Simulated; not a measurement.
**C₃H₉BO: single points with varied inputs**

Aim: run C₃H₉BO under a spread of inputs, and see what each costs and gives.

Computed with an electronic-structure code, Gaussian basis. Level: the settings change from run to run.

### Step 1. The geometry

An earlier PBE0-D4 in a triple-zeta def2 set relaxation fixed the geometry.

SMILES `BC(C)(C)O`, 14 atoms, charge 0, spin multiplicity 1.

Atoms are counted from 1 here; the program's logs count them from 0.

Bond lengths: B1–C2 1.555 Å, B1–H6 1.196 Å, B1–H7 1.201 Å, C2–C3 1.499 Å, C2–C4 1.498 Å, C2–O5 1.530 Å, C3–H8 1.093 Å, C3–H9 1.096 Å, C3–H10 1.093 Å, C4–H11 1.093 Å, C4–H12 1.090 Å, C4–H13 1.095 Å, O5–H14 0.964 Å. Angles: C2–B1–H6 120.0°, C2–B1–H7 118.5°, H6–B1–H7 120.4°, B1–C2–C3 121.9°, B1–C2–C4 121.5°, B1–C2–O5 65.3°, C3–C2–C4 114.6°, C3–C2–O5 110.8°, C4–C2–O5 107.8°, C2–C3–H8 111.7°, C2–C3–H9 112.2°, C2–C3–H10 108.8°, H8–C3–H9 109.5°, H8–C3–H10 106.9°, H9–C3–H10 107.5°, C2–C4–H11 108.7°, C2–C4–H12 111.0°, C2–C4–H13 112.1° and more.

### Step 2. B2PLYP/6-31G

Options: charge -1, multiplicity 2, atoms shaken by 0.03 Å.

Input file in.yaml:

```yaml
crystal:
  periodic: [false, false, false]
  atoms:
    - {symbol: B, position_ang: [-1.243710, 0.903463, -0.441377]}
    - {symbol: C, position_ang: [-0.045355, 0.002487, 0.165634]}
    - {symbol: C, position_ang: [1.302715, 0.484191, 0.279253]}
    - {symbol: C, position_ang: [-0.358824, -1.268611, 0.673413]}
    - {symbol: O, position_ang: [-0.384555, -0.190322, -1.440252]}
    - {symbol: H, position_ang: [-2.369293, 0.575819, -0.304196]}
    - {symbol: H, position_ang: [-0.972087, 2.070099, -0.718512]}
    - {symbol: H, position_ang: [1.563316, 1.454463, -0.280958]}
    - {symbol: H, position_ang: [2.052104, -0.208955, -0.043128]}
    - {symbol: H, position_ang: [1.445649, 0.721765, 1.324041]}
    - {symbol: H, position_ang: [-0.343890, -1.229504, 1.816686]}
    - {symbol: H, position_ang: [-1.341210, -1.695224, 0.459126]}
    - {symbol: H, position_ang: [0.397634, -2.063236, 0.418656]}
    - {symbol: H, position_ang: [0.206591, 0.270221, -1.913796]}
basis:
  gaussian: {orbitals: 6-31G}
total_charge: -1
magnetization: {spin_polarized: true, initial_magnetization: 1}
hamiltonian: {xc: {name: B2PLYP}}
```

Command:

```
dft run in.yaml --threads 4 --pin off --events-out ev --progress --plain --max-ram 10444MiB
```

The log of the run:

```text
Functional definition: B2PLYP
  name "B2PLYP"
  cite "Grimme, J. Chem. Phys. 124, 034108 (2006) doi:10.1063/1.2148954"
  cite "Becke, Phys. Rev. A 38, 3098 (1988) doi:10.1103/PhysRevA.38.3098"
  cite "Lee, Yang & Parr, Phys. Rev. B 37, 785 (1988) doi:10.1103/PhysRevB.37.785"
  parameter a = 0.53
  parameter c = 0.27
  exchange = (1 - a)*b88_x + a*exact_x
  correlation = (1 - c)*lyp_c + c*(mp2_os + mp2_ss)
870 factors; integrals over basis functions are off by at most 2.6e-4 eV
mean field evaluation 1: about -5959.3577 eV, gradient 1.8e1 eV
mean field evaluation 2: about -5959.3507 eV, gradient 1.8e1 eV
mean field evaluation 4: about -5961.1620 eV, gradient 3.5e0 eV
mean field evaluation 8: about -5961.2542 eV, gradient 4.3e-1 eV
mean field evaluation 16: about -5961.2695 eV, gradient 7.2e-3 eV
mean field evaluation 32: about -5961.1662 eV, gradient 2.0e0 eV
mean field -5961.26953371 eV, -219.0726146704 hartree, gradient 9.2e-6 eV, S^2 0.758516; 2 other end points of the search recorded, 0 dependent functions left out
5 core orbitals not correlated: weight in the atoms' cores, before any rotation towards them, 1.000 or more for the frozen orbitals, at most 0.000 for the correlated occupied ones
reference -5961.26969966 eV, -219.0726207686 hartree; 16, 15 occupied and 42, 43 virtual orbitals, 870 factors
second order -16.14892100 eV of doubles, -0.00000000 eV of singles
Total energy: -5965.62990833 eV, -219.2328554819 hartree
```

It took 0.75 s on 4 threads of AMD EPYC 9R45, shared host.

⟨S²⟩ 0.759.

### Step 3. B97/STO-3G

Options: multiplicity 3, atoms shaken by 0.08 Å, relativity set to scalar.

Input file in.yaml:

```yaml
crystal:
  periodic: [false, false, false]
  atoms:
    - {symbol: B, position_ang: [-1.101344, 0.800057, -0.414484]}
    - {symbol: C, position_ang: [-0.108193, -0.025732, 0.195650]}
    - {symbol: C, position_ang: [1.273833, 0.419303, 0.302710]}
    - {symbol: C, position_ang: [-0.486247, -1.337325, 0.758700]}
    - {symbol: O, position_ang: [-0.371949, -0.183112, -1.627383]}
    - {symbol: H, position_ang: [-2.381318, 0.478229, -0.337878]}
    - {symbol: H, position_ang: [-0.912973, 1.988418, -0.641342]}
    - {symbol: H, position_ang: [1.355321, 1.472847, -0.425716]}
    - {symbol: H, position_ang: [2.151649, -0.253083, 0.059426]}
    - {symbol: H, position_ang: [1.565100, 0.620271, 1.290747]}
    - {symbol: H, position_ang: [-0.318363, -1.156496, 1.776535]}
    - {symbol: H, position_ang: [-1.362219, -1.579205, 0.339610]}
    - {symbol: H, position_ang: [0.490174, -1.944639, 0.420789]}
    - {symbol: H, position_ang: [0.418179, 0.226802, -1.861763]}
basis:
  gaussian: {orbitals: STO-3G}
magnetization: {spin_polarized: true, initial_magnetization: 2}
hamiltonian: {xc: {name: B97}, pseudopotentials: {relativity: scalar}}
```

Same command.

The log of the run, shortened:

```text
Functional definition: B97
  name "B97"
  cite "Becke, J. Chem. Phys. 107, 8554 (1997) doi:10.1063/1.475007"
[...]
      + integral(e_c_pw_opposite_spin*poly(b97_u_opposite, cos0, cos1, cos2))
479 factors; integrals over basis functions are off by at most 6.4e-5 eV
[...]
mean field -5898.46276130 eV, -216.7645083561 hartree, gradient 3.4e-5 eV, S^2 2.006994; 2 other end points of the search recorded, 0 dependent functions left out
reference -5898.46277723 eV, -216.7645089414 hartree; 21, 19 occupied and 13, 15 virtual orbitals, 479 factors
Total energy: -5898.46277723 eV, -216.7645089414 hartree
Relativity: scalar
```

Wall time 0.85 s (4 threads of AMD EPYC 9R45, shared host); peak memory 0.25 GiB.

⟨S²⟩ 2.007.

### Step 4. revPBE0/cc-pVTZ-DK

Set apart from the defaults: charge +1, multiplicity 2, restricted open-shell orbitals, atoms shaken by 0.15 Å.

Input file in.yaml:

```yaml
crystal:
  periodic: [false, false, false]
  atoms:
    - {symbol: B, position_ang: [-1.145057, 0.825630, -0.398452]}
    - {symbol: C, position_ang: [0.034128, 0.113614, 0.070389]}
    - {symbol: C, position_ang: [1.275897, 0.388173, 0.381935]}
    - {symbol: C, position_ang: [-0.547898, -1.565714, 0.714840]}
    - {symbol: O, position_ang: [-0.541090, -0.244242, -1.382927]}
    - {symbol: H, position_ang: [-2.163646, 0.603649, -0.609276]}
    - {symbol: H, position_ang: [-0.864224, 2.160478, -0.771677]}
    - {symbol: H, position_ang: [1.286227, 1.353177, -0.294047]}
    - {symbol: H, position_ang: [2.055527, -0.092847, 0.034142]}
    - {symbol: H, position_ang: [1.412243, 0.807346, 1.346835]}
    - {symbol: H, position_ang: [-0.246854, -1.025250, 1.837039]}
    - {symbol: H, position_ang: [-1.400811, -1.811316, 0.421080]}
    - {symbol: H, position_ang: [0.499622, -2.192764, 0.329376]}
    - {symbol: H, position_ang: [0.334991, 0.297692, -1.561914]}
basis:
  gaussian: {orbitals: cc-pVTZ-DK}
total_charge: 1
magnetization: {spin_polarized: false, initial_magnetization: 1}
hamiltonian: {xc: {name: revPBE0}}
output: {forces: true}
```

The command is unchanged.

The log of the run, shortened:

```text
Functional definition: revPBE0
  name "revPBE0"
  cite "Zhang & Yang, Phys. Rev. Lett. 80, 890 (1998) doi:10.1103/PhysRevLett.80.890"
  cite "Adamo & Barone, J. Chem. Phys. 110, 6158 (1999) doi:10.1063/1.478522"
  cite "Perdew, Burke & Ernzerhof, Phys. Rev. Lett. 77, 3865 (1996) doi:10.1103/PhysRevLett.77.3865"
[...]
1442 factors; their error is unknown
[...]
mean field -5967.37356545 eV, -219.2969336991 hartree, gradient 4.8e-5 eV, S^2 0.750000; 4 other end points of the search recorded, 0 dependent functions left out
[...]
reference -5967.37360486 eV, -219.2969351473 hartree; 20, 19 occupied and 256, 257 virtual orbitals, 1442 factors
Total energy: -5967.37360486 eV, -219.2969351473 hartree
Relativity: scalar
Atom 0 at    -1.145057     0.825630    -0.398452 Å, force     0.868193     4.002192    -1.020458 eV/Å
[...]
Atom 4 at    -0.541090    -0.244242    -1.382927 Å, force     6.037354     2.450851    -0.407400 eV/Å
Atom 5 at    -2.163646     0.603649    -0.609276 Å, force    -4.546260    -0.412937     0.510594 eV/Å
Atom 6 at    -0.864224     2.160478    -0.771677 Å, force    -0.401696    -2.265665     0.932461 eV/Å
Atom 7 at     1.286227     1.353177    -0.294047 Å, force     0.869927    -0.741841     1.143470 eV/Å
Atom 8 at     2.055527    -0.092847     0.034142 Å, force     3.915747    -3.208597    -1.344314 eV/Å
Atom 9 at     1.412243     0.807346     1.346835 Å, force     0.024596     0.179458     1.181343 eV/Å
Atom 10 at    -0.246854    -1.025250     1.837039 Å, force    -1.768608    -2.496490    -2.868889 eV/Å
Atom 11 at    -1.400811    -1.811316     0.421080 Å, force    -7.545197    -2.066212    -2.281631 eV/Å
Atom 12 at     0.499622    -2.192764     0.329376 Å, force    -3.598083     1.638935     0.941139 eV/Å
Atom 13 at     0.334991     0.297692    -1.561914 Å, force    -2.139105    -1.897721    -2.439713 eV/Å
Dipole moment:     0.519201    -0.033383     0.253013 e Å
```

It took 3.8 s on 4 threads of AMD EPYC 9R45, shared host; peak memory 1.1 GiB.

Largest force 14.708 eV/Å.

### Step 5. RPA/pcseg-2

Set apart from the defaults: finite nuclei.

Input file in.yaml:

```yaml
crystal:
  periodic: [false, false, false]
  atoms:
    - {symbol: B, position_ang: [-1.221839, 0.919649, -0.424859]}
    - {symbol: C, position_ang: [-0.070674, 0.000225, 0.073527]}
    - {symbol: C, position_ang: [1.327336, 0.509239, 0.258315]}
    - {symbol: C, position_ang: [-0.349315, -1.314509, 0.735039]}
    - {symbol: O, position_ang: [-0.406094, -0.142588, -1.412271]}
    - {symbol: H, position_ang: [-2.359973, 0.572156, -0.305841]}
    - {symbol: H, position_ang: [-0.960947, 2.051821, -0.727935]}
    - {symbol: H, position_ang: [1.498981, 1.432563, -0.300885]}
    - {symbol: H, position_ang: [2.079955, -0.235544, -0.025356]}
    - {symbol: H, position_ang: [1.479377, 0.744564, 1.314625]}
    - {symbol: H, position_ang: [-0.348199, -1.168400, 1.818424]}
    - {symbol: H, position_ang: [-1.331087, -1.693727, 0.451546]}
    - {symbol: H, position_ang: [0.409152, -2.066558, 0.493280]}
    - {symbol: H, position_ang: [0.240428, 0.362006, -1.918809]}
basis:
  gaussian: {orbitals: pcseg-2, nuclear_model: gaussian}
hamiltonian: {xc: {name: HF}}
correlation: {method: rpa}
```

Same command.

The log of the run:

```text
Functional definition: HF
  name "HF"
  cite "Fock, Z. Phys. 61, 126 (1930) doi:10.1007/BF01340294"
  parent pbe
  exchange = exact_x
  correlation = 0
1604 factors; integrals over basis functions are off by at most 9.8e-4 eV
mean field evaluation 1: about -5939.1840 eV, gradient 4.0e1 eV
mean field evaluation 2: about -5939.4768 eV, gradient 4.0e1 eV
mean field evaluation 4: about -5943.7757 eV, gradient 5.2e0 eV
mean field evaluation 8: about -5943.8548 eV, gradient 9.6e-2 eV
mean field -5943.85479860 eV, -218.4326349591 hartree, gradient 9.6e-7 eV, S^2 0.000000; 0 other end points of the search recorded, 0 dependent functions left out
5 core orbitals not correlated: weight in the atoms' cores, before any rotation towards them, 1.000 or more for the frozen orbitals, at most 0.000 for the correlated occupied ones
reference -5943.85479860 eV, -218.4326349591 hartree; 15, 15 occupied and 256, 256 virtual orbitals, 1604 factors
Total energy: -5972.88385897 eV, -219.4994332509 hartree
```

Run time: 1.7 s. Hardware: 4 threads of AMD EPYC 9R45, shared host; peak memory 0.76 GiB.

(Continued in part 2 of 2.)
